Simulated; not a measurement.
# AlGe+ (triplet): correlated methods under varied settings, part 2 of 2

Gaussian basis; the settings change from run to run. The steps go on from the part before.

## (6) BCCD on UHF/pcseg-2

in.yaml reads:

```yaml
crystal:
  periodic: [false, false, false]
  atoms:
    - {symbol: Ge, position_ang: [0.000000, 0.000000, 0.000000]}
    - {symbol: Al, position_ang: [0.000000, 0.000000, 2.446378]}
basis:
  gaussian: {orbitals: pcseg-2}
total_charge: 1
magnetization: {spin_polarized: true, initial_magnetization: 2}
correlation: {method: bccd, electrons: outside_noble_gas, diis_vectors: 4}
output: {forces: true}
```

The run is started by

```sh
$ dft run in.yaml --threads 1 --pin off --events-out ev --progress --plain --max-ram 2393MiB
```

The log of the run:

```text
Functional definition: HF
  name "HF"
  cite "Fock, Z. Phys. 61, 126 (1930) doi:10.1007/BF01340294"
  parent pbe
  exchange = exact_x
  correlation = 0
522 factors; integrals over basis functions are off by at most 1.2e-3 eV
mean field evaluation 1: about -63047.8874 eV, gradient 8.7e0 eV
mean field evaluation 2: about -63047.9481 eV, gradient 8.7e0 eV
mean field evaluation 4: about -63048.5519 eV, gradient 1.1e0 eV
mean field evaluation 8: about -63048.6088 eV, gradient 4.4e-1 eV
mean field evaluation 16: about -63048.7270 eV, gradient 2.8e-2 eV
mean field evaluation 32: about -63048.6230 eV, gradient 4.5e-1 eV
mean field evaluation 64: about -63048.4312 eV, gradient 5.8e-1 eV
mean field evaluation 96: about -63048.3804 eV, gradient 1.3e0 eV
mean field evaluation 128: about -63047.3798 eV, gradient 8.3e0 eV
mean field evaluation 160: about -63048.5846 eV, gradient 1.2e0 eV
mean field evaluation 192: about -63048.8763 eV, gradient 2.8e-2 eV
mean field evaluation 224: about -63048.8765 eV, gradient 2.7e-6 eV
mean field evaluation 256: about -63048.5481 eV, gradient 8.3e-1 eV
mean field evaluation 288: about -63048.6298 eV, gradient 1.4e0 eV
mean field evaluation 320: about -63046.6391 eV, gradient 2.0e-3 eV
mean field evaluation 352: about -63046.4029 eV, gradient 5.4e-1 eV
mean field evaluation 384: about -63046.4101 eV, gradient 4.7e-2 eV
mean field evaluation 416: about -63045.2256 eV, gradient 2.2e0 eV
mean field evaluation 448: about -63045.4687 eV, gradient 1.0e0 eV
mean field evaluation 480: about -63045.2566 eV, gradient 1.5e-1 eV
mean field evaluation 512: about -63045.5799 eV, gradient 3.6e-1 eV
mean field evaluation 544: about -63044.9950 eV, gradient 5.9e0 eV
mean field evaluation 576: about -63048.8765 eV, gradient 1.6e-2 eV
mean field evaluation 608: about -63046.1748 eV, gradient 9.7e-1 eV
mean field evaluation 640: about -63046.6391 eV, gradient 2.9e-2 eV
mean field evaluation 672: about -63046.6391 eV, gradient 5.2e-3 eV
mean field evaluation 704: about -63045.2702 eV, gradient 6.5e0 eV
mean field evaluation 736: about -63045.6212 eV, gradient 5.4e-1 eV
mean field evaluation 768: about -63045.4634 eV, gradient 1.0e0 eV
mean field evaluation 800: about -63045.5391 eV, gradient 4.0e-1 eV
mean field evaluation 832: about -63045.9874 eV, gradient 2.3e-4 eV
mean field -63048.87649322 eV, -2317.0034750625 hartree, gradient 2.7e-6 eV, S^2 2.041616; 20 other end points of the search recorded, 0 dependent functions left out
determinant -63048.87649322 eV, -2317.0034750625 hartree, with singles and doubles -63052.06194792 eV, -2317.1205383634 hartree
determinant -63048.72703413 eV, -2316.9979825420 hartree, with singles and doubles -63051.96878105 eV, -2317.1171145441 hartree
determinant -63046.63909552 eV, -2316.9212522133 hartree, with singles and doubles -63049.36146748 eV, -2317.0212975378 hartree
determinant -63046.40994126 eV, -2316.9128309496 hartree, with singles and doubles -63049.22747360 eV, -2317.0163733535 hartree
determinant -63046.40992662 eV, -2316.9128304119 hartree, with singles and doubles -63049.22740598 eV, -2317.0163708684 hartree
determinant -63045.98743751 eV, -2316.8973042232 hartree, with singles and doubles -63048.71312987 eV, -2316.9974715700 hartree
determinant -63045.98742548 eV, -2316.8973037813 hartree, with singles and doubles -63048.71312911 eV, -2316.9974715420 hartree
determinant -63045.98742526 eV, -2316.8973037733 hartree, with singles and doubles -63048.71312651 eV, -2316.9974714464 hartree
determinant -63048.87649322 eV, -2317.0034750625 hartree, with singles and doubles -63051.99192037 eV, -2317.1179648985 hartree
determinant -63048.72703413 eV, -2316.9979825420 hartree, with singles and doubles -63051.93287517 eV, -2317.1157950273 hartree
19 core orbitals not correlated: weight in the atoms' cores, before any rotation towards them, 1.000 or more for the frozen orbitals, at most 0.000 for the correlated occupied ones
reference -63048.87649322 eV, -2317.0034750625 hartree; 4, 2 occupied and 54, 56 virtual orbitals, 522 factors
second order -2.39826240 eV of doubles, -0.00000000 eV of singles
cycle   1  -3.11157139 eV  change    3.9e-3 eV  update   5.6e-3
cycle   2  -3.10942140 eV  change    2.1e-3 eV  update   1.5e-3
cycle   3  -3.10843816 eV  change    9.8e-4 eV  update   8.4e-4
cycle   4  -3.10838675 eV  change    5.1e-5 eV  update   3.7e-4
cycle   5  -3.10851192 eV  change   -1.3e-4 eV  update   1.8e-4
cycle   6  -3.10850830 eV  change    3.6e-6 eV  update   7.6e-5
cycle   7  -3.10851777 eV  change   -9.5e-6 eV  update   3.8e-5
cycle   8  -3.10850668 eV  change    1.1e-5 eV  update   1.9e-5
cycle   9  -3.10850347 eV  change    3.2e-6 eV  update   8.9e-6
cycle  10  -3.10850126 eV  change    2.2e-6 eV  update   4.4e-6
cycle  11  -3.10850146 eV  change   -2.0e-7 eV  update   1.9e-6
cycle  12  -3.10850166 eV  change   -2.0e-7 eV  update   6.6e-7
cycle  13  -3.10850162 eV  change    4.4e-8 eV  update   2.6e-7
cycle  14  -3.10850162 eV  change   -2.6e-9 eV  update   1.3e-7
cycle  15  -3.10850162 eV  change   4.6e-10 eV  update   6.5e-8
cycle  16  -3.10850166 eV  change   -4.5e-8 eV  update   4.8e-8
cycle  17  -3.10850166 eV  change    3.6e-9 eV  update   2.9e-8
the calculation of the forces begins
Total energy: -63051.98499488 eV, -2317.1177103915 hartree
Atom 0 at     0.000000     0.000000     0.000000 Å, force     0.000000    -0.000000    -2.051920 eV/Å
Atom 1 at     0.000000     0.000000     2.446378 Å, force    -0.000000     0.000000     2.051920 eV/Å
Dipole moment:     0.000000     0.000000     0.670116 e Å
```

Run time: 40 s. Hardware: 1 thread of INTEL XEON PLATINUM 8581C at 2.10GHz, shared host; peak memory 0.35 GiB.

From the report: ⟨S²⟩ of the determinant 2.042 (pure triplet: 2.00); correlation -3.1085 eV; largest double amplitude 0.08.

## (7) All runs side by side

```csv
level,correlated,functions,energy (eV),time
BCCD(T) on ROHF/def2-SVP,outside noble gas,50,-63042.0854,13 s
CCSDT on UHF/def2-SVPD (beside a point charge),outside noble gas,62,-63040.9825,17 s
CCSDT(Q)/B on UHF/6-31G,outside noble gas,42,-63040.7183,19 s
BCCD on UHF/cc-pVDZ,valence,45,-63051.0168,15 s
BCCD on UHF/pcseg-2,outside noble gas,77,-63051.9850,40 s
```

## (8) Results

The summary covers parts 1 to 2.

```
quantity                           value
    runs                               5
quickest  BCCD(T) on ROHF/def2-SVP, 13 s
 slowest       BCCD on UHF/pcseg-2, 40 s
```

Total energies in different bases, with other cores or another treatment of relativity can't be set against each other. «valence» and «outside noble gas» are the program's key words; the logs give how many orbitals each freezes, and for Ga to Kr the 3d shell needn't follow the word's plain sense. BCCD on UHF/pcseg-2 took 3 times as long as BCCD(T) on ROHF/def2-SVP; the jobs differ in more than the method.

Hardware for the timed runs behind this: one thread of Intel Xeon Platinum 8581C. The machines were shared with other jobs. The program was a development build.
